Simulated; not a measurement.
# SnSe2: one atom moved over a plane, part 2 of 2

The task, for SnSe2: map the energy of atom 2 (Se) over a plane.

DFT PBE, scalar-relativistic, plane waves, PAW.

## Step 11: Point p = 0.300, q = 0.300

The COD entry's cell or inner coordinates are ideal or old and differ from later refinements, so a difference from it is no clean test against experiment.

input.yaml

```yaml
crystal:
  lattice:
    - [3.8109987816, 0.0, 0.0]
    - [-1.9054993908, 3.3004217586, 0.0]
    - [0.0, 0.0, 6.137]
  atoms:
    - { symbol: Sn, position: [0.0, 0.0, 0.0] }
    - { symbol: Se, position: [0.4211335507, 0.7309408867, 0.2988838195] }
    - { symbol: Se, position: [0.6666666667, 0.3333333333, 0.75] }
basis:
  ecutwfc: 420
kpoints:
  mp_grid: { grid: [12, 12, 6] }
hamiltonian:
  xc: pbe
scf:
  occupations: { method: gaussian, width: 0.05 }
output:
  forces: true
  stress: true
  eigenvalues: true
```

Command:

```sh
$ dft run input.yaml --threads 1 --pin off --max-ram 2560MiB --backend cpu --events-out ev --progress --plain --runs-dir out
```

Output (excerpt; [...] marks lines left out):

```text
Warning: RAYON_NUM_THREADS=1 ignored (pool sized by the plan → 1); use --threads N
[...]
Pseudopotentials: kind: paw
Pseudopotential: Sn, paw, valence charge 14, recommended cutoff 420 eV (normal), Sn.paw
Pseudopotential: Se, paw, valence charge 16, recommended cutoff 420 eV (normal), Se.paw
Functional definition: PBE
[...]
Crystal: 3 atoms, lattice volume = 77.191 Å³
Basis set: ecut = 420 eV, 1485 PW (Γ), exchange–correlation on 54×54×90 points (8 copies of the dense FFT grid, shifted against one another)
Bands: 28, of which v1, the nominal top of the filled ones, is band 23 counted from 1 (22 counted from 0)
Symmetry: 1 space group operations
Space group: P1 (ITA 1), of the structure as read, at distance tolerance 4.3e-5 Å
k-points: 436 of 864 (time reversal used)
[...]
SCF iter   1: F=—  HF=-16963.057744 eV  |F-HF|=—  |Δ(HF+E_count)|=         —  Δρ=2.52e-3  dr2=1.38e-2  ethr=1.77e-3  ⟨swp⟩=6.5  Hψ=54122  notcnv=0
[...]
SCF iter   9: F=-16963.054488 eV  HF=-16963.054488 eV  |F-HF|=1.50e-8  |Δ(HF+E_count)|=   1.03e-7  Δρ=4.99e-6  dr2=2.61e-8  ethr=2.17e-10  ⟨swp⟩=8.8  Hψ=54404  notcnv=0
[...]
SCF converged after 9 iterations
Free energy (F): -16963.054488 eV
[...]
E sigma→0 (E₀):  -16963.054247 eV
Entropy (-TS):   -0.000482 eV (-0.161 meV/atom)
Fermi energy:    8.664056 eV
[...]
--- Forces (eV/Å), atoms counted from 1 ---
  atom   1  Sn     0.34322184     0.16816746     1.53191889
  atom   2  Se    -0.46157282    -0.31888530    -1.14145607
  atom   3  Se     0.11835617     0.15072225    -0.39044680
[...]
--- Stress (GPa, compression-positive) ---
        2.612732       0.014579      -1.564865
        0.014579       2.845431      -0.979602
       -1.564865      -0.979602      -0.272405
  P = ⅓ Tr σ = 1.7286 GPa (17.286 kbar)
--- Band table (eV; the first three rows and the last of 436) ---
[...]
```

Wall time 42 s (1 thread of Intel Xeon 6975P-C (Granite Rapids), shared host); peak memory 0.95 GiB.

## Step 12: p = -0.300, q = -0.150

input.yaml, as its differences from that of step 11:

```diff
@@ -7,3 +7,3 @@
     - { symbol: Sn, position: [0.0, 0.0, 0.0] }
-    - { symbol: Se, position: [0.4211335507, 0.7309408867, 0.2988838195] }
+    - { symbol: Se, position: [0.2455331159, 0.6023924466, 0.2255580903] }
     - { symbol: Se, position: [0.6666666667, 0.3333333333, 0.75] }
```

Command:

```sh
$ dft run input.yaml --threads 1 --pin off --max-ram 2560MiB --backend cpu --events-out ev --progress --plain --runs-dir out
```

Output (excerpt; [...] marks lines left out):

```text
[...]
SCF converged after 6 iterations
Free energy (F): -16962.822172 eV
[...]
E sigma→0 (E₀):  -16962.822172 eV
Fermi energy:    8.455292 eV
[...]
--- Forces (eV/Å), atoms counted from 1 ---
  atom   1  Sn    -0.47515806    -1.17461105    -1.88094542
  atom   2  Se     0.76830139     1.36529752     2.85958521
  atom   3  Se    -0.29315462    -0.19069867    -0.97859474
[...]
--- Stress (GPa, compression-positive) ---
        7.074984      -1.464150       2.696513
       -1.464150      10.389046       4.124104
        2.696512       4.124103      12.758505
  P = ⅓ Tr σ = 10.0742 GPa (100.742 kbar)
--- Band table (eV; the first three rows and the last of 436) ---
[...]
```

Run time: 37 s. Hardware: 1 thread of Intel Xeon 6975P-C (Granite Rapids), shared host; peak memory 0.95 GiB.

## Step 13: Point p = -0.300, q = 0.150

input.yaml, as its differences from that of step 12:

```diff
@@ -7,3 +7,3 @@
     - { symbol: Sn, position: [0.0, 0.0, 0.0] }
-    - { symbol: Se, position: [0.2455331159, 0.6023924466, 0.2255580903] }
+    - { symbol: Se, position: [0.2455331159, 0.6023924466, 0.2744419097] }
     - { symbol: Se, position: [0.6666666667, 0.3333333333, 0.75] }
```

Command:

```sh
$ dft run input.yaml --threads 1 --pin off --max-ram 2560MiB --backend cpu --events-out ev --progress --plain --runs-dir out
```

Output (excerpt; [...] marks lines left out):

```text
[...]
SCF converged after 7 iterations
Free energy (F): -16963.190321 eV
[...]
E sigma→0 (E₀):  -16963.190238 eV
Entropy (-TS):   -0.000166 eV (-0.055 meV/atom)
Fermi energy:    8.500589 eV
[...]
--- Forces (eV/Å), atoms counted from 1 ---
  atom   1  Sn    -0.11338449    -0.40287666     0.76934044
  atom   2  Se     0.32030370     0.55849334    -0.23900823
  atom   3  Se    -0.20691852    -0.15561494    -0.53028856
[...]
--- Stress (GPa, compression-positive) ---
        3.455582       0.048431       1.040838
        0.048431       3.624078       1.813814
        1.040838       1.813814       3.332868
  P = ⅓ Tr σ = 3.4708 GPa (34.708 kbar)
--- Band table (eV; the first three rows and the last of 436) ---
[...]
```

Wall time 39 s (1 thread of Intel Xeon 6975P-C (Granite Rapids), shared host); peak memory 0.96 GiB.

## Step 14: Point p = -0.150, q = -0.300

input.yaml, as its differences from that of step 13:

```diff
@@ -7,3 +7,3 @@
     - { symbol: Sn, position: [0.0, 0.0, 0.0] }
-    - { symbol: Se, position: [0.2455331159, 0.6023924466, 0.2744419097] }
+    - { symbol: Se, position: [0.2894332246, 0.6345295566, 0.2011161805] }
     - { symbol: Se, position: [0.6666666667, 0.3333333333, 0.75] }
```

Command:

```sh
$ dft run input.yaml --threads 1 --pin off --max-ram 2560MiB --backend cpu --events-out ev --progress --plain --runs-dir out
```

Output (excerpt; [...] marks lines left out):

```text
[...]
SCF converged after 7 iterations
Free energy (F): -16962.523027 eV
[...]
E sigma→0 (E₀):  -16962.523027 eV
Fermi energy:    8.571853 eV
[...]
--- Forces (eV/Å), atoms counted from 1 ---
  atom   1  Sn    -0.59995004    -0.85482575    -2.79481604
  atom   2  Se     0.75766996     0.97681478     3.96779237
  atom   3  Se    -0.15771954    -0.12198902    -1.17299797
[...]
--- Stress (GPa, compression-positive) ---
       11.074020      -1.390790       2.284360
       -1.390790      14.008888       2.735188
        2.284360       2.735188      14.695615
  P = ⅓ Tr σ = 13.2595 GPa (132.595 kbar)
--- Band table (eV; the first three rows and the last of 436) ---
  k-point 0: bands = ["-39.0829", "-39.0800", "-39.0018", "-38.9654", "-38.9456", "-38.3501", "-38.3490", "-38.3055", "-38.2918", "-38.2789", "-13.3924", "-13.3631", "-13.3115", "-13.2891", "-13.2847", "-6.5857", "-4.0964", "2.5473", "6.2017", "6.9139", "7.7285", "7.8584", "8.2281", [...]
[...]
```

Run time: 41 s. Hardware: 1 thread of Intel Xeon 6975P-C (Granite Rapids), shared host; peak memory 0.96 GiB.

## Step 15: p = -0.150, q = 0.000

input.yaml, as its differences from that of step 14:

```diff
@@ -7,3 +7,3 @@
     - { symbol: Sn, position: [0.0, 0.0, 0.0] }
-    - { symbol: Se, position: [0.2894332246, 0.6345295566, 0.2011161805] }
+    - { symbol: Se, position: [0.2894332246, 0.6345295566, 0.25] }
     - { symbol: Se, position: [0.6666666667, 0.3333333333, 0.75] }
@@ -21 +21,5 @@
   eigenvalues: true
+  write_density: true
+  write_potential: true
+  elf: true
+  volumetric_format: npy
```

Command:

```sh
$ dft run input.yaml --threads 1 --pin off --max-ram 2560MiB --backend cpu --events-out ev --progress --plain --runs-dir out
```

Output (excerpt; [...] marks lines left out):

```text
Warning: RAYON_NUM_THREADS=1 ignored (pool sized by the plan → 1); use --threads N
[...]
[... 4 set-up lines as earlier in the session ...]
[...]
Crystal: 3 atoms, lattice volume = 77.191 Å³
Basis set: ecut = 420 eV, 1485 PW (Γ), exchange–correlation on 54×54×90 points (8 copies of the dense FFT grid, shifted against one another)
Bands: 28, of which v1, the nominal top of the filled ones, is band 23 counted from 1 (22 counted from 0)
[... 2 set-up lines as earlier in the session ...]
k-points: 436 of 864 (time reversal used)
[...]
SCF iter   1: F=—  HF=-16963.242114 eV  |F-HF|=—  |Δ(HF+E_count)|=         —  Δρ=1.53e-3  dr2=2.57e-3  ethr=1.77e-3  ⟨swp⟩=6.5  Hψ=54299  notcnv=0
[...]
SCF iter   6: F=-16963.241045 eV  HF=-16963.241045 eV  |F-HF|=2.50e-8  |Δ(HF+E_count)|=   2.89e-7  Δρ=5.83e-6  dr2=3.32e-8  ethr=2.17e-10  ⟨swp⟩=12.4  Hψ=97257  notcnv=0
[...]
SCF converged after 6 iterations
Free energy (F): -16963.241045 eV
[...]
E sigma→0 (E₀):  -16963.241045 eV
Fermi energy:    8.461452 eV
[...]
--- Forces (eV/Å), atoms counted from 1 ---
  atom   1  Sn    -0.23878467    -0.35336349    -0.12249385
  atom   2  Se     0.34464467     0.44073353     0.84521496
  atom   3  Se    -0.10586124    -0.08737183    -0.72271883
[...]
--- Stress (GPa, compression-positive) ---
        4.651579      -0.296456       1.139753
       -0.296456       5.344323       1.404200
        1.139752       1.404199       6.671743
  P = ⅓ Tr σ = 5.5559 GPa (55.559 kbar)
--- Band table (eV; the first three rows and the last of 436) ---
[...]
```

Wall time 49 s (1 thread of Intel Xeon 6975P-C (Granite Rapids), shared host); peak memory 0.95 GiB.

Density in a lattice plane of the grid's cell (edges 3.81 and 6.14 Å, at 0.000 of the third edge), which holds Sn.

Ten even steps from '0' (0.01 e/Å³) to '9' (16.80 e/Å³):
```
64100000000014
11000000000001
00000000000000
00000000000000
00000000000000
00000000000000
00000000000000
00000000000000
00000000000000
00000000000000
00000000000000
00000000000000
00000000000000
00000000000000
00000000000000
00000000000000
00000000000000
11000000000001
64100000000014
96200000000026
```
Columns run along the first of these edges and rows up along the second, over one cell in 14 and 20 even steps from the bottom left corner. Atoms in the plane (fractional): Sn at (0.00, 0.00).

ELF in the same plane.

Ten even steps from '0' (0.00) to '9' (0.71):
```
00233332333320
12334555554332
33346788876433
33357899987533
22347999997422
01147999997311
00136899985210
00013577753100
00001122211000
00000000000000
00000111100000
00012455431000
00024688753100
01135789874210
22246888875322
33356788875333
33345677664333
12334544443332
00233322233320
00133321233310
```
Columns run along the first of these edges and rows up along the second, over one cell in 14 and 20 even steps from the bottom left corner. Atoms in the plane (fractional): Sn at (0.00, 0.00).

Both are smooth fields of the valence electrons: close to the nuclei they are not physical.

Outside the cores ELF peaks at 0.87 beside Se, off the lines to its neighbours, 0.9 Å from Se; 0.82 in the shell around Se, 0.9 Å from Se; 0.80 on the Se–Sn line, 0.9 Å from Se.

## Step 16: p = -0.150, q = 0.300

input.yaml, as its differences from that of step 15:

```diff
@@ -7,3 +7,3 @@
     - { symbol: Sn, position: [0.0, 0.0, 0.0] }
-    - { symbol: Se, position: [0.2894332246, 0.6345295566, 0.25] }
+    - { symbol: Se, position: [0.2894332246, 0.6345295566, 0.2988838195] }
     - { symbol: Se, position: [0.6666666667, 0.3333333333, 0.75] }
@@ -21,5 +21 @@
   eigenvalues: true
-  write_density: true
-  write_potential: true
-  elf: true
-  volumetric_format: npy
```

Command:

```sh
$ dft run input.yaml --threads 1 --pin off --max-ram 2560MiB --backend cpu --events-out ev --progress --plain --runs-dir out
```

Output (excerpt; [...] marks lines left out):

```text
Warning: RAYON_NUM_THREADS=1 ignored (pool sized by the plan → 1); use --threads N
[...]
[... 4 set-up lines as earlier in the session ...]
[...]
Crystal: 3 atoms, lattice volume = 77.191 Å³
Basis set: ecut = 420 eV, 1485 PW (Γ), exchange–correlation on 54×54×90 points (8 copies of the dense FFT grid, shifted against one another)
Bands: 28, of which v1, the nominal top of the filled ones, is band 23 counted from 1 (22 counted from 0)
[... 2 set-up lines as earlier in the session ...]
k-points: 436 of 864 (time reversal used)
[...]
SCF iter   1: F=—  HF=-16963.119719 eV  |F-HF|=—  |Δ(HF+E_count)|=         —  Δρ=2.66e-3  dr2=1.58e-2  ethr=1.77e-3  ⟨swp⟩=6.6  Hψ=54242  notcnv=0
[...]
SCF iter   6: F=-16963.116086 eV  HF=-16963.116086 eV  |F-HF|=2.69e-8  |Δ(HF+E_count)|=   2.97e-7  Δρ=9.46e-6  dr2=6.04e-8  ethr=2.17e-10  ⟨swp⟩=9.0  Hψ=60056  notcnv=0
[...]
SCF converged after 6 iterations
Free energy (F): -16963.116086 eV
[...]
E sigma→0 (E₀):  -16963.115720 eV
Entropy (-TS):   -0.000731 eV (-0.244 meV/atom)
Fermi energy:    8.574587 eV
[...]
--- Forces (eV/Å), atoms counted from 1 ---
  atom   1  Sn    -0.03227208    -0.07582116     1.79945117
  atom   2  Se     0.11662203     0.15381982    -1.38982100
  atom   3  Se    -0.08435769    -0.07799877    -0.40963550
[...]
--- Stress (GPa, compression-positive) ---
        2.469721       0.074500       0.303236
        0.074500       2.411200       0.459860
        0.303236       0.459860      -1.542949
  P = ⅓ Tr σ = 1.1127 GPa (11.127 kbar)
--- Band table (eV; the first three rows and the last of 436) ---
[...]
```

It took 33 s on 1 thread of Intel Xeon 6975P-C (Granite Rapids), shared host; peak memory 0.96 GiB.

## Step 17: At p = 0.000, q = -0.150

input.yaml, as its differences from that of step 16:

```diff
@@ -7,3 +7,3 @@
     - { symbol: Sn, position: [0.0, 0.0, 0.0] }
-    - { symbol: Se, position: [0.2894332246, 0.6345295566, 0.2988838195] }
+    - { symbol: Se, position: [0.3333333333, 0.6666666667, 0.2255580903] }
     - { symbol: Se, position: [0.6666666667, 0.3333333333, 0.75] }
@@ -21 +21,5 @@
   eigenvalues: true
+  write_density: true
+  write_potential: true
+  elf: true
+  volumetric_format: npy
```

Command:

```sh
$ dft run input.yaml --threads 1 --pin off --max-ram 2560MiB --backend cpu --events-out ev --progress --plain --runs-dir out
```

Output (excerpt; [...] marks lines left out):

```text
[...]
SCF converged after 6 iterations
Free energy (F): -16963.065650 eV
[...]
E sigma→0 (E₀):  -16963.065650 eV
Fermi energy:    8.585378 eV
[...]
--- Forces (eV/Å), atoms counted from 1 ---
  atom   1  Sn    -0.00000000     0.00000000    -1.28264695
  atom   2  Se     0.00000000     0.00000000     2.21478737
  atom   3  Se    -0.00000000    -0.00000000    -0.93208654
[...]
--- Stress (GPa, compression-positive) ---
        7.775044      -0.000000       0.000000
        0.000000       7.775044       0.000000
        0.000000       0.000000      10.458084
  P = ⅓ Tr σ = 8.6694 GPa (86.694 kbar)
--- Band table (eV; the first three rows and the last of 100) ---
[...]
```

It took 12 s on 1 thread of Intel Xeon 6975P-C (Granite Rapids), shared host; peak memory 0.49 GiB.

Density in a lattice plane of the grid's cell (edges 3.81 and 6.14 Å, at 0.000 of the third edge), which holds Sn.

Ten even steps from '0' (0.01 e/Å³) to '9' (16.81 e/Å³):
```
64100000000014
11000000000001
00000000000000
00000000000000
00000000000000
00000000000000
00000000000000
00000000000000
00000000000000
00000000000000
00000000000000
00000000000000
00000000000000
00000000000000
00000000000000
00000000000000
00000000000000
11000000000001
64100000000014
96200000000026
```
Columns run along the first of these edges and rows up along the second, over one cell in 14 and 20 even steps from the bottom left corner. Atoms in the plane (fractional): Sn at (0.00, 0.00).

ELF in the same plane.

Ten even steps from ' ' (0.00) to '@' (0.72):
```
    ::------::::::------::  
..::----==++++++++++==----::
------==**##########**==----
------++##%%@@@@@@%%##++----
::::--==##@@@@@@@@@@##==--::
  ....==##@@@@@@@@@@##==....
    ..::**%%@@@@@@%%**::..  
      ..--**######**--..    
        ..::::::::::..      
                            
            ......          
      ..::==++++++==::..    
      ::++##%%@@%%##++::    
    ..--**%%@@@@@@%%**--..  
..::::==##%%@@@@@@%%##==::::
::----++##%%@@@@@@%%##++----
------==**%%%%%%%%%%**==----
..::----==**********==----::
    ::----==------==----::  
    ..------::..::------..  
```
Columns run along the first of these edges and rows up along the second, over one cell in 14 and 20 even steps from the bottom left corner. Atoms in the plane (fractional): Sn at (0.00, 0.00).

Both are smooth fields of the valence electrons: close to the nuclei they are not physical.

The highest ELF values outside the cores: 0.88 beside Se, off the lines to its neighbours, 1.0 Å from Se; 0.80 on the Se–Sn line, 0.9 Å from Se.

## Step 18: p = 0.000, q = 0.150

input.yaml, as its differences from that of step 17:

```diff
@@ -7,3 +7,3 @@
     - { symbol: Sn, position: [0.0, 0.0, 0.0] }
-    - { symbol: Se, position: [0.3333333333, 0.6666666667, 0.2255580903] }
+    - { symbol: Se, position: [0.3333333333, 0.6666666667, 0.2744419097] }
     - { symbol: Se, position: [0.6666666667, 0.3333333333, 0.75] }
@@ -21,5 +21 @@
   eigenvalues: true
-  write_density: true
-  write_potential: true
-  elf: true
-  volumetric_format: npy
```

Command:

```sh
$ dft run input.yaml --threads 1 --pin off --max-ram 2560MiB --backend cpu --events-out ev --progress --plain --runs-dir out
```

Output (excerpt; [...] marks lines left out):

```text
[...]
SCF converged after 6 iterations
Free energy (F): -16963.292070 eV
[...]
E sigma→0 (E₀):  -16963.292070 eV
Fermi energy:    8.451897 eV
[...]
--- Forces (eV/Å), atoms counted from 1 ---
  atom   1  Sn     0.00000000    -0.00000000     1.10872899
  atom   2  Se    -0.00000000     0.00000000    -0.57116605
  atom   3  Se    -0.00000000    -0.00000000    -0.53759966
[...]
--- Stress (GPa, compression-positive) ---
        3.128428      -0.000000       0.000000
        0.000000       3.128428       0.000000
        0.000000       0.000000       1.721754
  P = ⅓ Tr σ = 2.6595 GPa (26.595 kbar)
--- Band table (eV; the first three rows and the last of 100) ---
[...]
```

Wall time 9.3 s (1 thread of Intel Xeon 6975P-C (Granite Rapids), shared host); peak memory 0.5 GiB.

## Step 19: Point p = 0.150, q = -0.300

input.yaml, as its differences from that of step 18:

```diff
@@ -7,3 +7,3 @@
     - { symbol: Sn, position: [0.0, 0.0, 0.0] }
-    - { symbol: Se, position: [0.3333333333, 0.6666666667, 0.2744419097] }
+    - { symbol: Se, position: [0.377233442, 0.6988037767, 0.2011161805] }
     - { symbol: Se, position: [0.6666666667, 0.3333333333, 0.75] }
@@ -21 +21,5 @@
   eigenvalues: true
+  write_density: true
+  write_potential: true
+  elf: true
+  volumetric_format: npy
```

Command:

```sh
$ dft run input.yaml --threads 1 --pin off --max-ram 2560MiB --backend cpu --events-out ev --progress --plain --runs-dir out
```

Output (excerpt; [...] marks lines left out):

```text
[...]
SCF converged after 7 iterations
Free energy (F): -16962.507505 eV
[...]
E sigma→0 (E₀):  -16962.507505 eV
Fermi energy:    8.604590 eV
[...]
--- Forces (eV/Å), atoms counted from 1 ---
  atom   1  Sn     1.11121738     0.85580983    -2.83625274
  atom   2  Se    -1.19803222    -0.97817077     4.00681645
  atom   3  Se     0.08681504     0.12236078    -1.17058668
[...]
--- Stress (GPa, compression-positive) ---
       14.099267       1.556095      -3.193798
        1.556095      11.140592      -2.740483
       -3.193798      -2.740483      14.798374
  P = ⅓ Tr σ = 13.3461 GPa (133.461 kbar)
--- Band table (eV; the first three rows and the last of 436) ---
[...]
```

It took 61 s on 1 thread of Intel Xeon 6975P-C (Granite Rapids), shared host; peak memory 0.94 GiB.

Density in a lattice plane of the grid's cell (edges 3.81 and 6.14 Å, at 0.000 of the third edge), which holds Sn.

Ten even steps from '0' (0.01 e/Å³) to '9' (16.81 e/Å³):
```
64100000000014
11000000000001
00000000000000
00000000000000
00000000000000
00000000000000
00000000000000
00000000000000
00000000000000
00000000000000
00000000000000
00000000000000
00000000000000
00000000000000
00000000000000
00000000000000
00000000000000
11000000000001
64100000000014
96200000000026
```
Columns run along the first of these edges and rows up along the second, over one cell in 14 and 20 even steps from the bottom left corner. Atoms in the plane (fractional): Sn at (0.00, 0.00).

ELF in the same plane.

Ten even steps from ' ' (0.00) to '@' (0.76):
```
    ..------::..::------..  
..::----============------::
------==++**######**++==----
------++##%%%%%%%%%%##++----
::::::==##%%@@@@@@%%##==::::
  ....--**%%@@@@@@%%**--....
      ::++%%@@@@@@%%++::..  
      ..--**######**--..    
        ..::----::::..      
                            
                            
        ..--==++++==--..    
      ..==##%%@@@@%%**--..  
    ..--**%%@@@@@@@@##++::..
....::==##@@@@@@@@@@%%**--::
::::--++##@@@@@@@@@@%%**==--
------==**%%%%%%%%%%##++----
..::----++##########**==--::
    ..----========++==--..  
    ..------::..::------..  
```
Columns run along the first of these edges and rows up along the second, over one cell in 14 and 20 even steps from the bottom left corner. Atoms in the plane (fractional): Sn at (0.00, 0.00).

Both are smooth fields of the valence electrons: close to the nuclei they are not physical.

Maxima of ELF outside the ion cores: 0.89 beside Se, off the lines to its neighbours, 0.9 Å from Se; 0.82 on the Se–Sn line, 0.9 Å from Se; 0.80 in the shell around Se, 0.9 Å from Se.

## Step 20: Results of the scan

Energy above the undisturbed cell in eV/cell; points alike by symmetry are filled in, and a dash was not computed:

| p \ q | -0.300 | -0.150 | 0.000 | 0.150 | 0.300 |
| --- | --- | --- | --- | --- | --- |
| -0.300 | 1.022 | 0.462 | 0.161 | 0.094 | 0.210 |
| -0.150 | 0.761 | – | 0.043 | – | 0.168 |
| 0.000 | 0.666 | 0.219 | 0.000 | -0.008 | 0.153 |
| 0.150 | 0.777 | – | – | – | – |
| 0.300 | 1.149 | – | 0.216 | – | 0.230 |

Pressure in GPa:

| p \ q | -0.300 | -0.150 | 0.000 | 0.150 | 0.300 |
| --- | --- | --- | --- | --- | --- |
| -0.300 | 14.6 | 10.1 | 6.3 | 3.5 | 1.6 |
| -0.150 | 13.3 | – | 5.6 | – | 1.1 |
| 0.000 | 12.8 | 8.7 | 5.3 | 2.7 | 0.9 |
| 0.150 | 13.3 | – | – | – | – |
| 0.300 | 15.3 | – | 6.7 | – | 1.7 |

Gap on the mesh in eV:

```
 p \ q  -0.300  -0.150  0.000  0.150  0.300
-0.300    0.44    0.44   0.34   0.00   0.00
-0.150    0.68       –   0.58      –   0.00
 0.000    0.81    0.82   0.71   0.45   0.00
 0.150    0.75       –      –      –      –
 0.300    0.67       –   0.50      –   0.00
```

Where the gap reads zero, the mesh chosen for the insulator is on the coarse side.

## Step 21: Outcome

The summary covers parts 1 to 2.

```
                         quantity                                      value
                    highest point  1.149 eV/cell at (p, q) = (0.300, -0.300)
lowest point away from the origin           -0.008 eV/cell at (0.000, 0.150)
```

In words: Of the points run, the lowest is (0.000, 0.150), 0.008 eV/cell below the undisturbed cell, which was taken as given and not relaxed at this level. The gap on the mesh runs from 0.00 to 0.82 eV over the map. Where a structure here is layered, its layers are held mostly by dispersion, which this level lacks, so their spacing and the stiffness across them are unreliable there.

Spin-orbit coupling is left out, though the cell holds Sn; it can move the gap.
